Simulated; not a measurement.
# GaH₂+ (triplet): one geometry, many settings at scale of all distances = 2.030, part 2 of 2

Gaussian basis; the settings change from run to run. Earlier steps stand in the parts before.

### 6 MP2 on ROHF/6-31G

Contents of in.yaml:

```yaml
crystal:
  periodic: [false, false, false]
  atoms:
    - {symbol: Ga, position_ang: [0.000000, 0.000000, -0.081642]}
    - {symbol: H, position_ang: [0.000000, 2.107652, 2.823747]}
    - {symbol: H, position_ang: [0.000000, -2.107652, 2.823747]}
basis:
  gaussian: {orbitals: 6-31G}
total_charge: 1
magnetization: {spin_polarized: false, initial_magnetization: 2}
hamiltonian: {pseudopotentials: {relativity: none}}
correlation: {method: mp2, electrons: valence}
```

The run is started by

```bash
dft run in.yaml --threads 1 --pin off --events-out ev --progress --plain --max-ram 2393MiB
```

Output:

```text
Functional definition: HF
  name "HF"
  cite "Fock, Z. Phys. 61, 126 (1930) doi:10.1007/BF01340294"
  parent pbe
  exchange = exact_x
  correlation = 0
319 factors; integrals over basis functions are off by at most 4.3e-4 eV
mean field evaluation 1: about -52345.8673 eV, gradient 6.7e0 eV
mean field evaluation 2: about -52345.8687 eV, gradient 6.6e0 eV
mean field evaluation 4: about -52346.4017 eV, gradient 1.2e0 eV
mean field evaluation 8: about -52346.4202 eV, gradient 1.7e-3 eV
mean field -52346.42022880 eV, -1923.6954617302 hartree, gradient 2.8e-6 eV, S^2 2.000000; 0 other end points of the search recorded, 0 dependent functions left out
mean field evaluation 16: about -52346.4207 eV, gradient 8.3e-2 eV
9 core orbitals not correlated: weight in the atoms' cores, before any rotation towards them, 1.000 or more for the frozen orbitals, at most 0.000 for the correlated occupied ones
reference -52346.42022880 eV, -1923.6954617302 hartree; 8, 6 occupied and 16, 18 virtual orbitals, 319 factors
second order -5.16181570 eV of doubles, -0.00013508 eV of singles
Total energy: -52351.58217958 eV, -1923.8851599226 hartree
```

Run time: 0.3 s. Hardware: 1 thread of Arm Neoverse V2, shared host.

### 7 BCCD(T) on UHF/def2-SVPD

Contents of in.yaml:

```yaml
crystal:
  periodic: [false, false, false]
  atoms:
    - {symbol: Ga, position_ang: [0.000000, 0.000000, -0.081642]}
    - {symbol: H, position_ang: [0.000000, 2.107652, 2.823747]}
    - {symbol: H, position_ang: [0.000000, -2.107652, 2.823747]}
basis:
  gaussian: {orbitals: def2-SVPD}
total_charge: 1
magnetization: {spin_polarized: true, initial_magnetization: 2}
correlation: {method: bccd_t, electrons: outside_noble_gas}
```

Same command.

Output:

```text
Functional definition: HF
  name "HF"
  cite "Fock, Z. Phys. 61, 126 (1930) doi:10.1007/BF01340294"
  parent pbe
  exchange = exact_x
  correlation = 0
519 factors; integrals over basis functions are off by at most 8.6e-4 eV
mean field evaluation 1: about -52348.0441 eV, gradient 5.3e0 eV
mean field evaluation 2: about -52348.0446 eV, gradient 5.3e0 eV
mean field evaluation 4: about -52348.4606 eV, gradient 1.1e0 eV
mean field evaluation 8: about -52348.4701 eV, gradient 7.3e-4 eV
mean field evaluation 16: about -52348.4701 eV, gradient 1.2e-6 eV
mean field -52348.47006051 eV, -1923.7707916562 hartree, gradient 1.2e-6 eV, S^2 2.000238; 0 other end points of the search recorded, 0 dependent functions left out
14 core orbitals not correlated: weight in the atoms' cores, before any rotation towards them, 1.000 or more for the frozen orbitals, at most 0.000 for the correlated occupied ones
reference -52348.47006051 eV, -1923.7707916562 hartree; 3, 1 occupied and 37, 39 virtual orbitals, 519 factors
second order -0.68645319 eV of doubles, -0.00000000 eV of singles
cycle   1  -0.88987230 eV  change   -2.0e-1 eV  update   5.0e-2
cycle   2  -1.01063054 eV  change   -1.2e-1 eV  update   2.1e-2
cycle   3  -1.01422679 eV  change   -3.6e-3 eV  update   2.5e-3
cycle   4  -1.01516623 eV  change   -9.4e-4 eV  update   5.6e-4
cycle   5  -1.01455578 eV  change    6.1e-4 eV  update   2.9e-4
cycle   6  -1.01485598 eV  change   -3.0e-4 eV  update   1.3e-4
cycle   7  -1.01486631 eV  change   -1.0e-5 eV  update   7.0e-5
cycle   8  -1.01476917 eV  change    9.7e-5 eV  update   4.2e-5
cycle   9  -1.01482916 eV  change   -6.0e-5 eV  update   1.4e-5
cycle  10  -1.01482282 eV  change    6.3e-6 eV  update   2.7e-6
cycle  11  -1.01482316 eV  change   -3.5e-7 eV  update   6.9e-7
perturbative correction -0.00124246 eV, -0.0000456594 hartree
Total energy: -52349.48612613 eV, -1923.8081313790 hartree
```

It took 1 s on 1 thread of Arm Neoverse V2, shared host.

From the report: ⟨S²⟩ of the determinant 2.000 (pure triplet: 2.00); correlation -1.0161 eV; largest double amplitude 0.09.

### 8 NEVPT2(2,5)/6-31G*

Contents of in.yaml:

```yaml
crystal:
  periodic: [false, false, false]
  atoms:
    - {symbol: Ga, position_ang: [0.000000, 0.000000, -0.081642]}
    - {symbol: H, position_ang: [0.000000, 2.107652, 2.823747]}
    - {symbol: H, position_ang: [0.000000, -2.107652, 2.823747]}
basis:
  gaussian: {orbitals: "6-31G*"}
total_charge: 1
magnetization: {spin_polarized: false, initial_magnetization: 2}
correlation: {method: sc_nevpt2, electrons: outside_noble_gas, active_space: {window: {electrons: 2, orbitals: 5}, states: [{multiplicity: 3, weights: [0.5, 1]}], root: 0}}
```

The command is unchanged.

Output:

```text
Functional definition: HF
  name "HF"
  cite "Fock, Z. Phys. 61, 126 (1930) doi:10.1007/BF01340294"
  parent pbe
  exchange = exact_x
  correlation = 0
594 factors; integrals over basis functions are off by at most 1.6e-7 eV
mean field evaluation 1: about -52347.0477 eV, gradient 7.2e0 eV
mean field evaluation 2: about -52347.0494 eV, gradient 7.2e0 eV
mean field evaluation 4: about -52347.5871 eV, gradient 1.2e0 eV
mean field evaluation 8: about -52347.5984 eV, gradient 1.1e-3 eV
mean field -52347.59839058 eV, -1923.7387583771 hartree, gradient 1.1e-6 eV, S^2 2.000000; 0 other end points of the search recorded, 0 dependent functions left out
reference -52347.59839058 eV, -1923.7387583771 hartree; 17, 15 occupied and 22, 24 virtual orbitals, 594 factors
state -52347.24412522 eV, -1923.7257393654 hartree
state -52339.94694053 eV, -1923.4575727743 hartree
state -52347.24412522 eV, -1923.7257393654 hartree; corrected -52348.08410900 eV, -1923.7566082001 hartree
state -52339.94694053 eV, -1923.4575727743 hartree; corrected -52340.94180744 eV, -1923.4941334589 hartree
WARN: 1 active orbitals are nearly empty or full. The corrections depend on them more than the energy does, and are more stable in an active space without them
Total energy: -52348.08410900 eV, -1923.7566082001 hartree
```

It took 3.2 s on 1 thread of Arm Neoverse V2, shared host.

From the report: 25 determinants; active occupations (of the averaged states) 1.00, 0.67, 0.33, 0.00, 0.00. The report marks this result as in doubt.

### 9 MRCISD+Q(relaxed)(4,4)/def2-SVP

Contents of in.yaml:

```yaml
crystal:
  periodic: [false, false, false]
  atoms:
    - {symbol: Ga, position_ang: [0.000000, 0.000000, -0.081642]}
    - {symbol: H, position_ang: [0.000000, 2.107652, 2.823747]}
    - {symbol: H, position_ang: [0.000000, -2.107652, 2.823747]}
basis:
  gaussian: {orbitals: def2-SVP}
total_charge: 1
magnetization: {spin_polarized: false, initial_magnetization: 2}
correlation: {method: fic_mrcisd_q_relaxed, electrons: outside_noble_gas, active_space: {window: {electrons: 4, orbitals: 4}}}
scf: {lower_state_search: light}
```

The command is unchanged.

Output:

```text
Functional definition: HF
  name "HF"
  cite "Fock, Z. Phys. 61, 126 (1930) doi:10.1007/BF01340294"
  parent pbe
  exchange = exact_x
  correlation = 0
421 factors; integrals over basis functions are off by at most 3.1e-4 eV
mean field evaluation 1: about -52347.8093 eV, gradient 7.0e0 eV
mean field evaluation 2: about -52347.8110 eV, gradient 7.0e0 eV
mean field evaluation 4: about -52348.4208 eV, gradient 1.1e0 eV
mean field evaluation 8: about -52348.4336 eV, gradient 1.5e-3 eV
mean field -52348.43357912 eV, -1923.7694509898 hartree, gradient 1.2e-6 eV, S^2 2.000000; 0 other end points of the search recorded, 0 dependent functions left out
reference -52348.43357912 eV, -1923.7694509898 hartree; 17, 15 occupied and 25, 27 virtual orbitals, 421 factors
state -52348.79846821 eV, -1923.7828604165 hartree
contracted CI cycle   1: correlation 0.00000000 eV, 0.0000000000 hartree, residual 3.98e0 eV
contracted CI cycle   2: correlation -0.57138151 eV, -0.0209978831 hartree, residual 1.53e0 eV
contracted CI cycle   3: correlation -0.63135190 eV, -0.0232017545 hartree, residual 4.73e-1 eV
contracted CI cycle   4: correlation -0.63560046 eV, -0.0233578859 hartree, residual 1.45e-1 eV
contracted CI cycle   5: correlation -0.63597373 eV, -0.0233716034 hartree, residual 3.24e-2 eV
contracted CI cycle   6: correlation -0.63600612 eV, -0.0233727939 hartree, residual 1.09e-2 eV
contracted CI cycle   7: correlation -0.63600842 eV, -0.0233728783 hartree, residual 1.75e-3 eV
contracted CI cycle   8: correlation -0.63600850 eV, -0.0233728814 hartree, residual 5.58e-4 eV
state -52348.79846821 eV, -1923.7828604165 hartree; corrected -52349.45575228 eV, -1923.8070151606 hartree
Total energy: -52349.45575228 eV, -1923.8070151606 hartree
```

It took 1.2 s on 1 thread of Arm Neoverse V2, shared host.

From the report: 8 determinants; active occupations 1.95, 1.00, 1.00, 0.05.

### 10 BCCD on UHF/cc-pVTZ

Contents of in.yaml:

```yaml
crystal:
  periodic: [false, false, false]
  atoms:
    - {symbol: Ga, position_ang: [0.000000, 0.000000, -0.081642]}
    - {symbol: H, position_ang: [0.000000, 2.107652, 2.823747]}
    - {symbol: H, position_ang: [0.000000, -2.107652, 2.823747]}
basis:
  gaussian: {orbitals: cc-pVTZ}
total_charge: 1
magnetization: {spin_polarized: true, initial_magnetization: 2}
correlation: {method: bccd, electrons: outside_noble_gas}
```

The command is unchanged.

Output:

```text
Functional definition: HF
  name "HF"
  cite "Fock, Z. Phys. 61, 126 (1930) doi:10.1007/BF01340294"
  parent pbe
  exchange = exact_x
  correlation = 0
417 factors; integrals over basis functions are off by at most 1.1e-3 eV
mean field evaluation 1: about -52355.8339 eV, gradient 5.2e0 eV
mean field evaluation 2: about -52355.8343 eV, gradient 5.2e0 eV
mean field evaluation 4: about -52356.3000 eV, gradient 7.0e-1 eV
mean field evaluation 8: about -52356.3049 eV, gradient 5.9e-4 eV
mean field evaluation 16: about -52356.3049 eV, gradient 5.9e-7 eV
mean field -52356.30491869 eV, -1924.0587173837 hartree, gradient 5.9e-7 eV, S^2 2.000222; 0 other end points of the search recorded, 0 dependent functions left out
14 core orbitals not correlated: weight in the atoms' cores, before any rotation towards them, 1.000 or more for the frozen orbitals, at most 0.000 for the correlated occupied ones
reference -52356.30491869 eV, -1924.0587173837 hartree; 3, 1 occupied and 54, 56 virtual orbitals, 417 factors
second order -0.72430922 eV of doubles, -0.00000000 eV of singles
cycle   1  -0.90336584 eV  change   -1.8e-1 eV  update   4.8e-2
cycle   2  -1.02140557 eV  change   -1.2e-1 eV  update   2.1e-2
cycle   3  -1.02374878 eV  change   -2.3e-3 eV  update   1.9e-3
cycle   4  -1.02411325 eV  change   -3.6e-4 eV  update   5.3e-4
cycle   5  -1.02385508 eV  change    2.6e-4 eV  update   2.9e-4
cycle   6  -1.02399688 eV  change   -1.4e-4 eV  update   1.2e-4
cycle   7  -1.02401829 eV  change   -2.1e-5 eV  update   7.1e-5
cycle   8  -1.02396093 eV  change    5.7e-5 eV  update   4.0e-5
cycle   9  -1.02399004 eV  change   -2.9e-5 eV  update   1.2e-5
cycle  10  -1.02399092 eV  change   -8.8e-7 eV  update   3.1e-6
Total energy: -52357.32890961 eV, -1924.0963483560 hartree
```

Wall time 1.3 s (1 thread of Arm Neoverse V2, shared host).

From the report: ⟨S²⟩ of the determinant 2.000 (pure triplet: 2.00); correlation -1.0240 eV; largest double amplitude 0.09.

### 11 The runs in one table

 † marks a result that the program doubts.

| level | correlated | functions | energy (eV) | time |
| --- | --- | --- | --- | --- |
| CCSD(T)/aug-cc-pVDZ (on B3LYP orbitals) | outside noble gas | 54 | -52355.2402 | 2 s |
| BCCD(T) on ROHF/6-31G | all | 33 | -52352.7080 | 1.3 s |
| HF/STO-3G |  | 20 | -51744.0756 | 0.81 s |
| MRCISD+Q(relaxed)(4,8)/6-31G (mean of several states) | outside noble gas | 33 | -52343.1839 | 2.6 s |
| MP2 on ROHF/6-31G | valence | 33 | -52351.5822 | 0.3 s |
| BCCD(T) on UHF/def2-SVPD | outside noble gas | 54 | -52349.4861 | 1 s |
| NEVPT2(2,5)/6-31G* (lowest root of an average) † | outside noble gas | 39 | -52348.0841 | 3.2 s |
| MRCISD+Q(relaxed)(4,4)/def2-SVP | outside noble gas | 42 | -52349.4558 | 1.2 s |
| BCCD on UHF/cc-pVTZ | outside noble gas | 71 | -52357.3289 | 1.3 s |

### 12 Results

What follows sums up all 2 parts.

| quantity | value |
| --- | --- |
| runs | 9 |
| quickest | MP2 on ROHF/6-31G, 0.3 s |
| slowest | NEVPT2(2,5)/6-31G* (lowest root of an average) †, 3.2 s |

What this shows: Total energies in different bases, with other cores or another treatment of relativity can't be set against each other. NEVPT2(2,5)/6-31G* (lowest root of an average) † took 11 times as long as MP2 on ROHF/6-31G; the jobs differ in more than the method.
